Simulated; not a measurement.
# Ta2O5: interstitial Si, part 2 of 4

Aim: put interstitial Si into a supercell of Ta2O5 (P2/m host), relax it, and see where its spin, its levels and any extra charge sit.

DFT PBE, scalar-relativistic, plane waves, PAW. Earlier steps stand in the parts before.

## Step 4: The neutral defect

input.yaml reads:

```yaml
crystal:
  lattice:
    - [2.022466, -3.862716, 6.528959]
    - [-5.66035, 3.862716, 6.528959]
    - [-7.682816, -7.725432, 1.0e-06]
  atoms:
    - { symbol: Ta, position: [0.5639846347, 0.2415893948, 0.8389363107] }
    - { symbol: Ta, position: [0.0859039026, 0.7278001474, 0.8504380286] }
    - { symbol: Ta, position: [0.3074959747, 0.4820086841, 0.5874529753] }
    - { symbol: Ta, position: [0.8088026039, 0.9847085908, 0.5900613609] }
    - { symbol: Ta, position: [0.0498896684, 0.731141554, 0.3411723266] }
    - { symbol: Ta, position: [0.5667849646, 0.2220909663, 0.3372545806] }
    - { symbol: Ta, position: [0.8152404502, 0.966246819, 0.0788054947] }
    - { symbol: Ta, position: [0.3097370826, 0.4766113615, 0.1022770366] }
    - { symbol: Ta, position: [0.1962055613, 0.0282466444, 0.9097422101] }
    - { symbol: Ta, position: [0.6725723984, 0.5333225515, 0.9122097837] }
    - { symbol: Ta, position: [0.9357664301, 0.2738782162, 0.6630444593] }
    - { symbol: Ta, position: [0.4384566255, 0.7709549863, 0.6534264944] }
    - { symbol: Ta, position: [0.6831328609, 0.5154026872, 0.4085521049] }
    - { symbol: Ta, position: [0.1837623029, 0.0236116979, 0.4080162574] }
    - { symbol: Ta, position: [0.4353553925, 0.7773454858, 0.1653397072] }
    - { symbol: Ta, position: [0.9313227287, 0.2720282802, 0.1553293766] }
    - { symbol: O, position: [0.4386018136, 0.3702886411, 0.717997975] }
    - { symbol: O, position: [0.878648857, 0.8687486598, 0.7530217474] }
    - { symbol: O, position: [0.1895797744, 0.5985316999, 0.4558035355] }
    - { symbol: O, position: [0.6780671684, 0.0940706261, 0.468146373] }
    - { symbol: O, position: [0.9394198662, 0.8683622942, 0.2180511766] }
    - { symbol: O, position: [0.434047417, 0.3606531385, 0.2234763817] }
    - { symbol: O, position: [0.7072280991, 0.1018826156, 0.954458964] }
    - { symbol: O, position: [0.1862565766, 0.5876779682, 0.9615191631] }
    - { symbol: O, position: [0.0760292965, 0.1334933092, 0.7809803319] }
    - { symbol: O, position: [0.5506023398, 0.6197002365, 0.7800001522] }
    - { symbol: O, position: [0.8225480191, 0.3918835635, 0.5358918678] }
    - { symbol: O, position: [0.3140869609, 0.8967806772, 0.5384015949] }
    - { symbol: O, position: [0.5640324799, 0.6256802706, 0.2814484299] }
    - { symbol: O, position: [0.0521660628, 0.1349189614, 0.2900318709] }
    - { symbol: O, position: [0.3339945733, 0.9009361551, 0.0375731688] }
    - { symbol: O, position: [0.8085797252, 0.404812849, 0.0421634995] }
    - { symbol: O, position: [0.4887321095, 0.3837350222, 0.9645087307] }
    - { symbol: O, position: [1.0351186661, 0.8829747081, 0.9686970227], spin: 0.2 }
    - { symbol: O, position: [0.2211234314, 0.6487466565, 0.693245059] }
    - { symbol: O, position: [0.729207679, 0.1476280146, 0.6986564309] }
    - { symbol: O, position: [0.9843071943, 0.8760774086, 0.469762478] }
    - { symbol: O, position: [0.4877303192, 0.3772709682, 0.4596933564] }
    - { symbol: O, position: [0.7286923437, 0.1374151301, 0.1976279157] }
    - { symbol: O, position: [0.2173102847, 0.6406903398, 0.2019412253] }
    - { symbol: O, position: [0.2783376117, 0.857287314, 0.7984092091] }
    - { symbol: O, position: [0.7772441533, 0.3601882348, 0.8028663445] }
    - { symbol: O, position: [0.0130487765, 0.1060604739, 0.5512150564] }
    - { symbol: O, position: [0.513758111, 0.6129177308, 0.5406489854] }
    - { symbol: O, position: [0.7666770653, 0.3503058858, 0.302987928] }
    - { symbol: O, position: [0.2627156461, 0.8571549784, 0.3043803278] }
    - { symbol: O, position: [0.4973445376, 0.6138259032, 0.0520720119], spin: 0.2 }
    - { symbol: O, position: [0.0247385223, 0.1219961495, 0.0412114329] }
    - { symbol: O, position: [0.3894078689, 0.1276733897, 0.8744190105] }
    - { symbol: O, position: [0.8823180964, 0.6226165282, 0.863337843], spin: 0.2 }
    - { symbol: O, position: [0.128919792, 0.3722230538, 0.6305038062] }
    - { symbol: O, position: [0.6316799571, 0.8648922091, 0.6277357407] }
    - { symbol: O, position: [0.8646846764, 0.6278153522, 0.3751404978] }
    - { symbol: O, position: [0.372087924, 0.1245703852, 0.3710783533] }
    - { symbol: O, position: [0.6162154959, 0.8814387845, 0.155993197], spin: 0.2 }
    - { symbol: O, position: [0.1224321419, 0.3715796239, 0.1370213448] }
    - { symbol: Si, position: [0.743883322, 0.8086379883, -0.1135872585], spin: 0.2 }
magnetization:
  spin_polarized: true
basis:
  ecutwfc: 420
  fft_grid_basis: typed
kpoints:
  mp_grid: { grid: [2, 1, 1] }
hamiltonian:
  xc: pbe
  pseudopotentials: { kind: paw }
scf:
  occupations: { method: gaussian, width: 0.05 }
output:
  forces: true
  stress: false
  eigenvalues: true
  bader: true
  write_density: true
  volumetric_format: npy
  populations: true
```

On the command line:

```
> dft run input.yaml --threads 8 --pin off --max-ram 16384MiB --backend cpu --events-out ev --progress --plain --runs-dir out
```

What it wrote:

```text
Warning: RAYON_NUM_THREADS=8 ignored (pool sized by the plan → 8); use --threads N
[... 10 set-up lines as earlier in the session ...]
Crystal: 57 atoms, lattice volume = 775.028 Å³
Basis set: ecut = 420 eV, 15167 PW (Γ), exchange–correlation on 108×128×150 points (8 copies of the dense FFT grid, shifted against one another)
Bands: 284, of which v1, the nominal top of the filled ones, is band 226 counted from 1 (225 counted from 0)
[... 2 set-up lines as earlier in the session ...]
Magnetic group: BNS 1.1 (UNI 1), of the structure as read, at distance tolerance 9.2e-5 Å
k-points: 2
[... 7 set-up lines as earlier in the session ...]
Initial density: superposition of atomic densities (chi_scale 0.1, normalization cell, long waves kept (reshape's long-wave potential 0.25 eV rms))
Starting moments: Σ|m| = 1 μB on 5 of 57 sites
[... 2 set-up lines as earlier in the session ...]
SCF iter   1: F=—  HF=-182303.339102 eV  |F-HF|=—  |Δ(HF+E_count)|=         —  Δρ=3.61e-2 (↑3.61e-2 ↓3.57e-2)  dr2=3.83e1  dr2_m=1.17e-1  M=0.000 μB ∫|m|=0.133 μB  β_m=0.30  ethr=3.10e-3  ⟨swp⟩=6.0  Hψ=4185  notcnv=0  defer=92
Mixer restart at iter 1: flushing history
preconditioner: auto → Resta (q_TF=auto, 2.494 Å⁻¹)  ε∞=5.2  [insulator: Δε(μ)=0.908 eV  Ē_g=11.781 eV  σ=0.050 eV  W_gap=1.00  n_scr=206 (ndim 8)  ℏωp=24.0 eV  f_vac=0.070  D(μ)=0.00/eV (n_scr^D=0)  ε∞_Penn≈5.2]
spin=Collinear: Resta preconditioning applied to the charge; magnetization (m = ρ↑ − ρ↓) channel mixes plain (no charge-response kernel on spin).
SCF iter   2: F=—  HF=-182300.228901 eV  |F-HF|=—  |Δ(HF+E_count)|=    3.11e0  Δρ=2.19e-2 (↑2.13e-2 ↓2.19e-2)  dr2=1.30e1  dr2_m=6.17e-2  M=0.000 μB ∫|m|=0.108 μB  β_m=0.45  ethr=3.10e-3  ⟨swp⟩=2.0  Hψ=1790  notcnv=0  defer=206
[... 9 lines left out ...]
SCF iter  12: F=—  HF=-182305.996743 eV  |F-HF|=—  |Δ(HF+E_count)|=   2.87e-6  Δρ=6.16e-6 (↑6.10e-6 ↓6.16e-6)  dr2=1.45e-6  dr2_m=1.24e-10  M=0.000 μB ∫|m|=0.000 μB  β_m=0.76  ethr=2.34e-9  ⟨swp⟩=2.0  Hψ=1726  notcnv=0  defer=208
SCF iter  13: F=—  HF=-182305.996744 eV  |F-HF|=—  |Δ(HF+E_count)|=   1.39e-6  Δρ=3.26e-6 (↑3.26e-6 ↓3.26e-6)  dr2=3.54e-7  dr2_m=3.78e-12  M=0.000 μB ∫|m|=0.000 μB  β_m=0.75  ethr=3.22e-10  ⟨swp⟩=2.0  Hψ=1690  notcnv=0  defer=208
SCF iter  14: F=-182305.996744 eV  HF=-182305.996744 eV  |F-HF|=2.83e-8  |Δ(HF+E_count)|=   2.47e-7  Δρ=1.62e-6 (↑1.62e-6 ↓1.61e-6)  dr2=9.00e-8  dr2_m=1.45e-12  M=0.000 μB ∫|m|=0.000 μB  ethr=2.21e-11  ⟨swp⟩=11.0  Hψ=5800  notcnv=0
SCF 1 converged in 14 iterations: F = -182305.996744 eV  dr2 = 9.00e-8
WARN: the starting moments were not kept: the SCF closed with an absolute magnetisation of 2.2e-6 μB, where they sum to 1 μB in size (5 sites). That is at most 0.1 of that sum. Measured as dr2_m measures the in/out step, that magnetisation stands 2.4e-13 eV from none, at or under the dr2_threshold of 1.0e-7 eV: it is no larger than a step whose dr2_m would equal this threshold. The system may hold no moment; this SCF shows only that its start led to no more than that. To try another start: raise the starting moments (crystal.atoms[].spin, magnetization.per_species, magnetization.initial_magnetization, or on a non-collinear deck that types none of these the spinor_matrix: blocks that start its atoms; where the total moment is fixed, keep their sum and leave initial_magnetization as it is; typed ones take the place of any that the run laid by itself, positive ones on a crystal's lanthanoids without a Hubbard term where scf.initial_density.shell_occupations: [] is typed) or, if the notice of its spin-set hold's release reads "site moments contracting" or "site moments show no strong build", lengthen the hold (scf.mixing.spin_hold: { on: { confirm: 4 } }). Each may lead to a state that holds a moment. A second SCF, from the converged charge density, with the starting moments and any scf.initial_density.shell_occupations laid on it anew, would have followed, and was not run: the deck does not ask for one (magnetization.retry_lost_moments is false, the default). To let it run, set magnetization.retry_lost_moments: true and run the deck again, where that key's refused combinations let it; where memory then withholds it, that run's warning says so.
SCF converged after 14 iterations
Magnetization: 0.0000 μB (226.0000 up, 226.0000 down)
Absolute magnetization: 0.0000 μB (∫|ρ↑−ρ↓|, with the PAW one-centre terms)
Spin contamination: 0.0000 ħ² per cell (⟨S²⟩ above its minimum at these occupations)
Per-site moments (μB) at R_I (Å): [(7.806620246287708e-9, 0.7771809385105537), (1.6656221699255508e-8, 0.7472145445297121), (5.998332498166977e-9, 0.7776482378106231), (-2.474173055980416e-10, 0.7735327927349294), (2.9284888734079273e-9, 0.7776694546021046), (2.4017246666302227e-9, 0.7895181730970945), (-3.301320902949298e-8, 0.7881044314033047), (6.942993753978709e-10, 0.7694569801255978), (-2.1643072885195515e-9, 0.7730584258243655), (6.143698417742504e-8, 0.7681092912590001), (5.9581686769548676e-9, 0.7744375036667515), (6.427880140966813e-9, 0.7659303033948711), (2.510490979951497e-9, 0.7722658600358889), (2.3015391103710383e-9, 0.7649866521398923), (-2.0286335828930025e-8, 0.7685844846541383), (4.858176870993263e-9, 0.7701377948785185), (-1.5572404119121544e-8, 0.7905978322731726), (-2.793928645429884e-8, 0.7246045489253676), (-1.0018599059865435e-8, 0.7944682010949637), (-1.4475516189513007e-8, 0.7735327927349294), (-2.0691693902342408e-8, 0.7906251028486241), (-1.1161087805847311e-8, 0.7694569801255978), (-2.7480335708222597e-8, 0.7881044314033047), (-3.7033119316226516e-8, 0.7472145445297121), (-1.1800084239987023e-8, 0.7730584258243655), (-7.9848249697465e-8, 0.7681092912590001), (-1.715820762141602e-8, 0.7744375036667515), (-1.151641865021256e-8, 0.7659303033948711), (-1.3515794959359954e-8, 0.7722658600358889), (-1.1701034225030347e-8, 0.7649866521398923), (-2.8663848306027917e-8, 0.7685844846541383), (-2.454297708493382e-8, 0.7701377948785185), (-1.2995259929111836e-8, 0.8146274548722902), (1.0858891710926966e-7, 0.825278858790412), (-5.602224372591789e-9, 0.8253750061639913), (3.890055743371499e-9, 0.8231663819924963), (1.5924092850159626e-9, 0.8047917335576475), (-8.501991484600783e-11, 0.8265796377347129), (-4.575494928063155e-9, 0.8043859480764668), (-4.172111873033686e-9, 0.8048725385703555), (-1.1541871048999445e-8, 0.8220331644206162), (-1.3529871761625966e-9, 0.8027840931171786), (1.2829569087590452e-9, 0.8254931698496567), (1.277819360650272e-9, 0.8110673374559946), (3.988513316728257e-9, 0.8218815609459497), (-1.633838266415729e-9, 0.811566148659116), (1.269954499378259e-7, 0.8190810278447673), (-6.75755645415192e-9, 0.804848492927001), (-1.2447843830202205e-8, 0.7771809385105537), (5.406396644740046e-8, 0.7753373811202077), (-8.841010969974983e-9, 0.7776482378106231), (-4.5944297964824006e-9, 0.7774858826348038), (-4.674821468186866e-9, 0.7776694546021046), (-3.1719814775790343e-9, 0.780343471614418), (1.5498647697030238e-7, 0.7755195296413148), (-1.3440369714944285e-8, 0.7878286267881195), (-2.6430176450601688e-8, 0.7246045489253676)]
Free energy (F): -182305.996744 eV
Harris-Foulkes:  -182305.996744 eV  (|F-HF|=2.83e-8)
Internal energy: -182305.996744 eV  (E = F + TS)
E sigma→0 (E₀):  -182305.996744 eV
Fermi energy:    9.496452 eV
--- Per-component energies (eV) ---
  E_band       = -4224.437403
  E_kinetic    = 12866.228029
  E_local      = -34712.386511  (includes V_loc(G=0)·N_el)
  E_nonlocal   = 2179.003553
  E_hartree    = 12871.039933
  E_xc         = -6481.763371
  E_vxc        = -7048.705019  (∫ρ·V_xc dr)
  E_paw        = -141192.706075  (= ΣΔE_a)
  E_vpaw       = -3250.763002  (= ΣTr[D̂ρ^β])
  E_aug_tail   = 0.100805  (compensation charges beyond the density's cutoff)
  E_ewald      = -27835.513106
  E_smearing   = -0.000000  (= −TS)
  E_closure    = 0.000000  (closes the sum)
  Σ components = -182305.996744   (vs F -182305.996744, Δ=0.00e0)
--- Forces (eV/Å), atoms counted from 1 ---
  atom   1  Ta     0.00690150     0.01135801     0.01014389
  atom   2  Ta     0.01424122    -0.02020314     0.03037574
  atom   3  Ta     0.04798452     0.03714927    -0.00806680
  atom   4  Ta     0.00397987    -0.00936276     0.00075111
  atom   5  Ta     0.00558725     0.01843330     0.01685068
  atom   6  Ta     0.00352595     0.01071313    -0.03502472
  atom   7  Ta    -0.02809621     0.03387934    -0.00449911
  atom   8  Ta     0.02442043    -0.02032229     0.00674874
  atom   9  Ta     0.03062665    -0.01765147    -0.01650118
  atom  10  Ta     0.02687500    -0.03425734    -0.02685353
  atom  11  Ta     0.02209631     0.00244238    -0.01060500
  atom  12  Ta     0.00190668     0.01351635    -0.01304306
  atom  13  Ta     0.03001229    -0.01778074     0.01089165
  atom  14  Ta    -0.00023153     0.00170056     0.00089101
  atom  15  Ta     0.00004570     0.00447820     0.01645263
  atom  16  Ta     0.01024434    -0.00223034     0.00460214
  atom  17  O     -0.01467436    -0.01825859     0.00179809
  atom  18  O      0.01631786    -0.00179149     0.01295901
  atom  19  O     -0.00873965    -0.01427113     0.00016450
  atom  20  O      0.00035808     0.01952802     0.01150529
  atom  21  O     -0.00771612    -0.03166393     0.00032897
  atom  22  O     -0.01234763     0.02364049     0.00512900
  atom  23  O      0.00497560    -0.02006079    -0.00864792
  atom  24  O     -0.01464416    -0.00524763     0.00191686
  atom  25  O     -0.00628078     0.00184953     0.00118607
  atom  26  O     -0.01051723     0.00615932     0.00854504
  atom  27  O     -0.01781154     0.01087925     0.00333372
  atom  28  O     -0.00571542    -0.00341043     0.00484211
  atom  29  O     -0.01361078     0.00982181    -0.00642636
  atom  30  O     -0.00125904    -0.00214583     0.00402413
  atom  31  O     -0.01196233     0.00725496     0.00921954
  atom  32  O     -0.00464064    -0.00199122     0.00122783
  atom  33  O     -0.01141952     0.00067458    -0.00234166
  atom  34  O      0.02454119    -0.00644858    -0.01952412
  atom  35  O     -0.01966667     0.00160368     0.00289479
  atom  36  O     -0.00497696     0.00737826     0.00204829
  atom  37  O     -0.00009090     0.00552408     0.00896464
  atom  38  O     -0.03693102    -0.00380186    -0.00488600
  atom  39  O      0.01011519     0.00607581     0.00531128
  atom  40  O      0.00476999    -0.00600165     0.00422879
  atom  41  O     -0.01650819     0.00068540    -0.00106249
  atom  42  O     -0.01618316    -0.00094378     0.00173496
  atom  43  O      0.01092972    -0.00346010    -0.00484379
  atom  44  O     -0.02164919     0.00063132    -0.00578449
  atom  45  O     -0.00586656    -0.00127979     0.00922252
  atom  46  O     -0.00465097    -0.00055562     0.00972083
  atom  47  O     -0.01395730     0.00510851    -0.00018922
  atom  48  O     -0.00911841     0.00138325    -0.01533471
  atom  49  O      0.00825282     0.00076113    -0.00308731
  atom  50  O     -0.00298279     0.01250030     0.00538274
  atom  51  O      0.00186505    -0.00581015     0.00503008
  atom  52  O      0.00557771    -0.00484261     0.00211465
  atom  53  O      0.00522647     0.00961673     0.00003772
  atom  54  O      0.01613775    -0.00631926    -0.02205562
  atom  55  O      0.01553776    -0.01073181    -0.02138902
  atom  56  O      0.00434149    -0.00592488     0.01141409
  atom  57  Si    -0.03514500     0.01209138    -0.00183128
  max |Σ_I F_I| component: 6.91e-5 eV/Å
--- Band table (eV) ---
[... 4 lines left out ...]
--- Löwdin populations: 57 sites ---
  site symbol       q [e]    m [muB]
     0     Ta     11.2401     0.0000
     1     Ta     11.3924     0.0000
     2     Ta     11.2269     0.0000
     3     Ta     11.2203     0.0000
     4     Ta     11.2346     0.0000
     5     Ta     11.2108     0.0000
     6     Ta     11.3708    -0.0000
     7     Ta     11.2245     0.0000
     8     Ta     11.2376    -0.0000
     9     Ta     11.3922     0.0000
    10     Ta     11.2322     0.0000
    11     Ta     11.2523     0.0000
    12     Ta     11.2302     0.0000
    13     Ta     11.2389     0.0000
    14     Ta     11.2602    -0.0000
    15     Ta     11.2344     0.0000
    16      O      6.6563    -0.0000
    17      O      6.7293    -0.0000
    18      O      6.6643    -0.0000
    19      O      6.6170    -0.0000
    20      O      6.6562    -0.0000
    21      O      6.6181    -0.0000
    22      O      6.6567    -0.0000
    23      O      6.5954    -0.0000
    24      O      6.6605    -0.0000
    25      O      6.6407    -0.0000
    26      O      6.6607    -0.0000
    27      O      6.6520    -0.0000
    28      O      6.6548    -0.0000
    29      O      6.6529    -0.0000
    30      O      6.6514    -0.0000
    31      O      6.6515    -0.0000
    32      O      6.6786    -0.0000
    33      O      6.6342     0.0000
    34      O      6.6928    -0.0000
    35      O      6.6860     0.0000
    36      O      6.6837     0.0000
    37      O      6.6975    -0.0000
    38      O      6.6846    -0.0000
    39      O      6.6756    -0.0000
    40      O      6.6877    -0.0000
    41      O      6.6806    -0.0000
    42      O      6.6946     0.0000
    43      O      6.6769     0.0000
    44      O      6.6823     0.0000
    45      O      6.6716    -0.0000
    46      O      6.6745     0.0000
    47      O      6.6615    -0.0000
    48      O      6.6189    -0.0000
    49      O      6.6074     0.0000
    50      O      6.6031    -0.0000
    51      O      6.6246    -0.0000
    52      O      6.6118    -0.0000
    53      O      6.6065    -0.0000
    54      O      6.5901     0.0000
    55      O      6.6212    -0.0000
    56     Si      3.5146    -0.0000
  spilling = 0.004697 (of n_electrons = 452.000000)
--- Bader charges: 57 sites ---
  site symbol  charge [e]  shift [e]    m [muB]
     0     Ta      2.9538     0.0068     0.0000
     1     Ta      2.7295     0.0059     0.0000
     2     Ta      2.9561     0.0066     0.0000
     3     Ta      2.9548     0.0069     0.0000
     4     Ta      2.9557     0.0069     0.0000
     5     Ta      2.9700     0.0067     0.0000
     6     Ta      2.7866     0.0054     0.0000
     7     Ta      2.9684     0.0073     0.0000
     8     Ta      2.9583     0.0073     0.0000
     9     Ta      2.7830     0.0057     0.0000
    10     Ta      2.9494     0.0070     0.0000
    11     Ta      2.9443     0.0072     0.0000
    12     Ta      2.9583     0.0070     0.0000
    13     Ta      2.9380     0.0071     0.0000
    14     Ta      2.9156     0.0071     0.0000
    15     Ta      2.9545     0.0070     0.0000
    16      O     -1.1513     0.0031     0.0000
    17      O     -1.4326     0.0027     0.0000
    18      O     -1.1565     0.0030     0.0000
    19      O     -1.1324     0.0037     0.0000
    20      O     -1.1508     0.0030     0.0000
    21      O     -1.1340     0.0039     0.0000
    22      O     -1.1618     0.0028     0.0000
    23      O     -1.1175     0.0040     0.0000
    24      O     -1.1545     0.0032     0.0000
    25      O     -1.1507     0.0033     0.0000
    26      O     -1.1531     0.0032     0.0000
    27      O     -1.1507     0.0034     0.0000
    28      O     -1.1483     0.0033     0.0000
    29      O     -1.1434     0.0032     0.0000
    30      O     -1.1503     0.0033     0.0000
    31      O     -1.1466     0.0032     0.0000
    32      O     -1.2257     0.0018     0.0000
    33      O     -1.2244     0.0025     0.0000
    34      O     -1.2355     0.0016     0.0000
    35      O     -1.2334     0.0019     0.0000
    36      O     -1.2260     0.0018     0.0000
    37      O     -1.2320     0.0015     0.0000
    38      O     -1.2131     0.0014     0.0000
    39      O     -1.2163     0.0020     0.0000
    40      O     -1.2342     0.0018     0.0000
    41      O     -1.2238     0.0018     0.0000
    42      O     -1.2379     0.0017     0.0000
    43      O     -1.2317     0.0020     0.0000
    44      O     -1.2338     0.0020     0.0000
    45      O     -1.2282     0.0021     0.0000
    46      O     -1.2336     0.0019     0.0000
    47      O     -1.2051     0.0023     0.0000
    48      O     -1.1630     0.0038     0.0000
    49      O     -1.3643     0.0012     0.0000
    50      O     -1.1482     0.0039     0.0000
    51      O     -1.1663     0.0036     0.0000
    52      O     -1.1528     0.0038     0.0000
    53      O     -1.1460     0.0038     0.0000
    54      O     -1.1458     0.0038     0.0000
    55      O     -1.1549     0.0036     0.0000
    56     Si      1.0347     0.0062     0.0000
  estimated error of the sums over rays = 4.0e-4 e
```

Run time: 98 s. Hardware: 8 threads of Arm Neoverse V2, shared host; peak memory 3.5 GiB.

Density of the defect cell less that of the perfect one in a lattice plane of the grid's cell (edges 9.47 and 10.90 Å, at 0.729 of the third edge), which holds O and Si.

Values in e/Å³, 12 rows by 10 columns:
```
 0.10  1.19  0.02  0.01 -0.17 -0.26  0.30  0.26  0.20  0.31
 0.02  0.01  0.02  0.01 -0.11 -0.35  0.05  0.14  0.27  0.26
 0.01 -0.64  0.13 -0.08 -0.50  0.00 -0.01  0.00  0.08  0.16
 0.06 -0.27  0.77  0.01 -0.01  0.00  0.00  0.01  0.10  0.03
-0.14  0.02  0.01 -0.03 -0.37 -0.03  0.00  0.00  0.08 -0.04
 0.17 -0.15 -0.06 -0.01 -0.18 -0.15 -0.01  0.00  0.00  0.00
 0.05 -1.05 -0.17  0.02  0.01  0.04 -0.21  0.03  0.00  0.00
 0.00 -0.01  0.02  0.66 -0.28  0.16  0.01  0.02  0.00  0.00
-0.01 -0.31 -0.12  0.09 -0.49  0.00  0.02  0.00  0.02  0.02
-0.30  0.40  0.14  0.01  0.01  0.01  0.00  0.00  0.03  0.16
-0.52 -0.10  0.01 -0.03  0.07  0.07  0.00  0.00 -0.12 -0.05
 0.11  0.09 -0.02 -0.02 -0.16 -0.04  0.01  0.06  0.20  0.14
```
Columns run along the first of these edges and rows up along the second, over one cell in 10 and 12 even steps from the bottom left corner. Atoms in the plane (fractional): O at (0.15, 0.70), O at (0.14, 0.20), Si at (0.81, 0.89).

[end of part 2 of 4]
